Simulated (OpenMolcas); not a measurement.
# Pt⁶⁺ among point charges: CASSCF and CASPT2 levels and susceptibility, part 2 of 2

How does a field of 6 point charges split the states of Pt⁶⁺, and what χT follows?

OpenMolcas 26.06; ANO-RCC-VDZP, DKH2, active space 4 electrons in 5 orbitals (5d), orbitals: per spin and parity. Surroundings: 6 point charges of -1.5 e arranged as an octahedron (Oh), 1.86 Å from the ion.

### Step 7. CASPT2: IPEA 0.25, imaginary shift 0.1 (closed shells correlated: 5s 5p)

a.inp

```
>>> COPY JOB001 $Project.JobIph
&CASPT2
Multistate=5 1 2 3 4 5
NoMult
Frozen=14 16
IPEA=0.25
Imaginary=0.1
MaxIter=60
WThr=0.0 0.3 0.05
PrWF=0.5
NoMix
>>> COPY JOB002 $Project.JobIph
&CASPT2
Multistate=45 1 2 3 4 5 6 7 8 9 10 11 12 13 14 15 16 17 18 19 20 21 22
23 24 25 26 27 28 29 30 31 32 33 34 35 36 37 38 39 40 41 42 43 44 45
NoMult
Frozen=14 16
IPEA=0.25
Imaginary=0.1
MaxIter=60
WThr=0.0 0.3 0.05
PrWF=0.5
NoMix
>>> COPY JOB003 $Project.JobIph
&CASPT2
Multistate=50 1 2 3 4 5 6 7 8 9 10 11 12 13 14 15 16 17 18 19 20 21 22
23 24 25 26 27 28 29 30 31 32 33 34 35 36 37 38 39 40 41 42 43 44 45 46
47 48 49 50
NoMult
Frozen=14 16
IPEA=0.25
Imaginary=0.1
MaxIter=60
WThr=0.0 0.3 0.05
PrWF=0.5
NoMix
```

What it wrote:

```text
Orbital specifications:
      -----------------------

      Symmetry species                           1   2
                                                ag  au
      Frozen orbitals                           14  16
      Inactive orbitals                          1   3
      Active orbitals                            5   0
      Secondary orbitals                         7  13
      Deleted orbitals                           0   0
      Number of basis functions                 27  32
Type of calculation                        SS-CASPT2
      Fock operator                              state-specific
      IPEA shift                                 0.25
      Real shift                                 0.00
      Imaginary shift                            0.10
      The input orbitals will be transformed to quasi-canonical
Reference energy:      -18402.8883944595
      E2 (Non-variational):      -0.1551789098
      Shift correction:          -0.0000528301
      E2 (Variational):          -0.1552317398
      Total energy:          -18403.0436261993
      Residual norm:              0.0000006510
      Reference weight:           0.97291
      Contributions to the CASPT2 correlation energy
      Active & Virtual Only:         -0.0206215734
      One Inactive Excited:          -0.0784116848
      Two Inactive Excited:          -0.0561456515
Reference energy:      -18402.8883944595
      E2 (Non-variational):      -0.1551755997
      Shift correction:          -0.0000528260
      E2 (Variational):          -0.1552284257
      Total energy:          -18403.0436228852
      Residual norm:              0.0000006480
      Reference weight:           0.97292
      Contributions to the CASPT2 correlation energy
      Active & Virtual Only:         -0.0206215592
      One Inactive Excited:          -0.0784083510
      Two Inactive Excited:          -0.0561456895
::    CASPT2 Root  1     Total energy: -18403.04362620
::    CASPT2 Root  2     Total energy: -18403.04362289
::    CASPT2 Root  3     Total energy: -18403.01283199
::    CASPT2 Root  4     Total energy: -18403.01283199
::    CASPT2 Root  5     Total energy: -18403.01283255
Orbital specifications:
      -----------------------

      Symmetry species                           1   2
                                                ag  au
      Frozen orbitals                           14  16
      Inactive orbitals                          1   3
      Active orbitals                            5   0
      Secondary orbitals                         7  13
      Deleted orbitals                           0   0
      Number of basis functions                 27  32
Type of calculation                        SS-CASPT2
      Fock operator                              state-specific
      IPEA shift                                 0.25
      Real shift                                 0.00
      Imaginary shift                            0.10
      The input orbitals will be transformed to quasi-canonical
Reference energy:      -18402.8114790256
      E2 (Non-variational):      -0.1581889810
      Shift correction:          -0.0000555721
      E2 (Variational):          -0.1582445531
      Total energy:          -18402.9697235787
      Residual norm:              0.0000002079
      Reference weight:           0.97238
      Contributions to the CASPT2 correlation energy
      Active & Virtual Only:         -0.0222445393
      One Inactive Excited:          -0.0796629853
      Two Inactive Excited:          -0.0562814564
Reference energy:      -18402.8114790255
      E2 (Non-variational):      -0.1582310353
      Shift correction:          -0.0000556467
      E2 (Variational):          -0.1582866820
      Total energy:          -18402.9697657076
      Residual norm:              0.0000002081
      Reference weight:           0.97236
      Contributions to the CASPT2 correlation energy
      Active & Virtual Only:         -0.0222477868
      One Inactive Excited:          -0.0796985736
      Two Inactive Excited:          -0.0562846750
::    CASPT2 Root  1     Total energy: -18402.96972358
::    CASPT2 Root  2     Total energy: -18402.96976571
::    CASPT2 Root  3     Total energy: -18402.96971353
::    CASPT2 Root  4     Total energy: -18402.94888110
::    CASPT2 Root  5     Total energy: -18402.94878582
::    CASPT2 Root  6     Total energy: -18402.94725062
::    CASPT2 Root  7     Total energy: -18402.94715870
::    CASPT2 Root  8     Total energy: -18402.94745892
::    CASPT2 Root  9     Total energy: -18402.94383590
::    CASPT2 Root 10     Total energy: -18402.94403810
::    CASPT2 Root 11     Total energy: -18402.94382708
::    CASPT2 Root 12     Total energy: -18402.93925549
::    CASPT2 Root 13     Total energy: -18402.93434451
::    CASPT2 Root 14     Total energy: -18402.91906914
::    CASPT2 Root 15     Total energy: -18402.91908293
::    CASPT2 Root 16     Total energy: -18402.91900290
::    CASPT2 Root 17     Total energy: -18402.92208473
::    CASPT2 Root 18     Total energy: -18402.92204681
::    CASPT2 Root 19     Total energy: -18402.91510172
::    CASPT2 Root 20     Total energy: -18402.91510197
::    CASPT2 Root 21     Total energy: -18402.91539025
::    CASPT2 Root 22     Total energy: -18402.91160808
::    CASPT2 Root 23     Total energy: -18402.91255725
::    CASPT2 Root 24     Total energy: -18402.91243812
::    CASPT2 Root 25     Total energy: -18402.89473340
::    CASPT2 Root 26     Total energy: -18402.89476215
::    CASPT2 Root 27     Total energy: -18402.89478388
::    CASPT2 Root 28     Total energy: -18402.89020958
::    CASPT2 Root 29     Total energy: -18402.88999752
::    CASPT2 Root 30     Total energy: -18402.88956311
Orbital specifications:
      -----------------------

      Symmetry species                           1   2
                                                ag  au
      Frozen orbitals                           14  16
      Inactive orbitals                          1   3
      Active orbitals                            5   0
      Secondary orbitals                         7  13
      Deleted orbitals                           0   0
      Number of basis functions                 27  32
Type of calculation                        SS-CASPT2
      Fock operator                              state-specific
      IPEA shift                                 0.25
      Real shift                                 0.00
      Imaginary shift                            0.10
      The input orbitals will be transformed to quasi-canonical
Reference energy:      -18402.7626477980
      E2 (Non-variational):      -0.1616159052
      Shift correction:          -0.0000566731
      E2 (Variational):          -0.1616725783
      Total energy:          -18402.9243203764
      Residual norm:              0.0000001591
      Reference weight:           0.97164
      Contributions to the CASPT2 correlation energy
      Active & Virtual Only:         -0.0225592881
      One Inactive Excited:          -0.0828596591
      Two Inactive Excited:          -0.0561969580
Reference energy:      -18402.7626477980
      E2 (Non-variational):      -0.1615087433
      Shift correction:          -0.0000565066
      E2 (Variational):          -0.1615652499
      Total energy:          -18402.9242130479
      Residual norm:              0.0000001569
      Reference weight:           0.97169
      Contributions to the CASPT2 correlation energy
      Active & Virtual Only:         -0.0225088467
      One Inactive Excited:          -0.0828261103
      Two Inactive Excited:          -0.0561737863
::    CASPT2 Root  1     Total energy: -18402.92432038
::    CASPT2 Root  2     Total energy: -18402.92421305
::    CASPT2 Root  3     Total energy: -18402.92441099
::    CASPT2 Root  4     Total energy: -18402.92041053
::    CASPT2 Root  5     Total energy: -18402.92019305
::    CASPT2 Root  6     Total energy: -18402.90214462
::    CASPT2 Root  7     Total energy: -18402.90814696
::    CASPT2 Root  8     Total energy: -18402.90307751
::    CASPT2 Root  9     Total energy: -18402.90304843
::    CASPT2 Root 10     Total energy: -18402.90301054
::    CASPT2 Root 11     Total energy: -18402.89761598
::    CASPT2 Root 12     Total energy: -18402.89763545
::    CASPT2 Root 13     Total energy: -18402.89773481
::    CASPT2 Root 14     Total energy: -18402.88470288
::    CASPT2 Root 15     Total energy: -18402.88417818
::    CASPT2 Root 16     Total energy: -18402.87266310
::    CASPT2 Root 17     Total energy: -18402.87287733
::    CASPT2 Root 18     Total energy: -18402.87287517
::    CASPT2 Root 19     Total energy: -18402.86825229
::    CASPT2 Root 20     Total energy: -18402.86800939
::    CASPT2 Root 21     Total energy: -18402.86731701
::    CASPT2 Root 22     Total energy: -18402.84962766
::    CASPT2 Root 23     Total energy: -18402.84990590
::    CASPT2 Root 24     Total energy: -18402.84967346
::    CASPT2 Root 25     Total energy: -18402.84444552
::    CASPT2 Root 26     Total energy: -18402.84467439
::    CASPT2 Root 27     Total energy: -18402.84456006
::    CASPT2 Root 28     Total energy: -18402.82991447
::    CASPT2 Root 29     Total energy: -18402.83241123
::    CASPT2 Root 30     Total energy: -18402.83231771
```

Time for this run: 6.4 s (1 thread of Arm Neoverse V2, shared host).

SS-CASPT2: lowest energy less the reference's lowest, -0.1552 hartree; reference weights 0.964 to 0.973.

States without spin-orbit coupling:

| state | degeneracy | E (cm-1) | free-ion L (%) |
| --- | --- | --- | --- |
| 5E | 2 | 0 | D (100) |
| 5T2 | 3 | 6758 | D (100) |
| 3T1 | 3 | 16217 | H (57) |
| 3E | 2 | 20804 | H (94) |
| 3T1 | 3 | 21143 | H (43) |
| 3T2 | 3 | 21887 | H (50) |
| 3A2 | 1 | 22906 | F (100) |
| 3A1 | 1 | 23984 | G (100) |
| 1T2 | 3 | 26185 | I (50) |
| 3E | 2 | 26679 | G (80) |
| 1E | 2 | 27066 | I (83) |
| 3T1 | 3 | 27341 | H (71) |
| 3T2 | 3 | 28186 | H (44) |
| 3T1 | 3 | 28844 | G (53) |
| 1A1 | 1 | 29734 | G (42) |
| 1T2 | 3 | 30854 | I (57) |
| 1A2 | 1 | 31051 | I (98) |
| 1T1 | 3 | 32035 | I (53) |
| 3T2 | 3 | 32672 | G (76) |
| 3E | 2 | 33248 | D (82) |
| 3T1 | 3 | 33734 | F (40) |
| 3T2 | 3 | 34674 | D (92) |
| 1E | 2 | 34937 | G (68) |
| 1T2 | 3 | 37491 | I (87) |

With spin-orbit coupling:

```tsv
E (cm-1)	Degeneracy	Label	2S+1
0	1	A1	5
7960	3	T1	5
12960	2	E	5
14180	3	T2	5
16270	1	A2	5
19210	3	T2	5
20150	3	T1	5
21110	1	A1	5
21130	2	E	3
21730	3	T2	5
22130	3	T1	5
26000	1	A1	5
29380	3	T2	3
29640	2	E	3
30820	3	T1	3
32380	3	T1	3
35120	3	T2	3
35360	1	A1	3
35720	3	T2	3
36680	2	E	3
36710	3	T1	3
38180	3	T1	3
38290	2	E	3
39190	3	T2	3
```

Powder χT (cm³ K/mol): 0.00 at 2 K, 0.00 at 5 K, 0.00 at 10 K, 0.00 at 20 K, 0.01 at 50 K, 0.01 at 100 K, 0.02 at 150 K, 0.02 at 200 K, 0.03 at 250 K, 0.03 at 300 K.

A ligand-field fit to the states below 45000 cm-1 gives 10Dq = 6889 cm-1, B = 830 cm-1 and C = 4056 cm-1 (C/B = 4.89), with a deviation of 414 cm-1.

### Step 8. The methods side by side

A. CASSCF
B. SS-CASPT2, IPEA 0.25, imaginary shift 0.1 (closed shells correlated: 5s 5p)

```csv
method,ground state,first state of that spin (cm-1),first gap with spin-orbit (cm-1),χT at 300 K
A,5E,5T2 6644,7556.5,0.04
B,5E,5T2 6758,7962.7,0.03
```

### Step 9. Outcome

The summary covers parts 1 to 2.

| quantity | value |
| --- | --- |
| method | SS-CASPT2, IPEA 0.25, imaginary shift 0.1 (closed shells correlated: 5s 5p) |
| spin-free ground state | 5E, 2-fold in its orbital part |
| first state of the same spin within the active space | 5T2 at 6760 cm⁻¹ |
| lowest level | 1-fold A1 |
| next level | 7962.7 cm⁻¹ |
| χT at 300 K | 0.03 cm³ K/mol |
| effective moment at 300 K | 0.52 μB |

Cost by method:

| method | time of its own steps | time with the reference |
| --- | --- | --- |
| A. CASSCF | 21 s | 21 s |
| B. SS-CASPT2, IPEA 0.25, imaginary shift 0.1, +5s 5p | 6.4 s | 27 s |

Times are of one thread on a shared host.

What this shows: The spin-free ground state (5E) comes to 100 % from free-ion D terms and keeps the highest spin of the shell. χT at 300 K is 0.03, against 3.01 cm³ K/mol for the spin alone, so spin-orbit coupling lowers it. An active space of the d shell alone favours high spin; real ions in strong fields can be low spin. A ligand-field fit to the states below 45000 cm-1 gives 10Dq = 6889 cm-1, B = 830 cm-1 and C = 4056 cm-1 (C/B = 4.89), with a deviation of 414 cm-1. CASPT2 does not keep the components of a term degenerate, and the means are used. An orbital doublet at a regular site is open to a Jahn-Teller distortion, which this geometry leaves out. The field of point charges can differ much from that of real complexes. With metal d orbitals alone active, the gaps between spin states are rough; where two lie within a few thousand cm-1, their order is open. Point charges carry no covalency, so the field is a model and not that of real ligands.
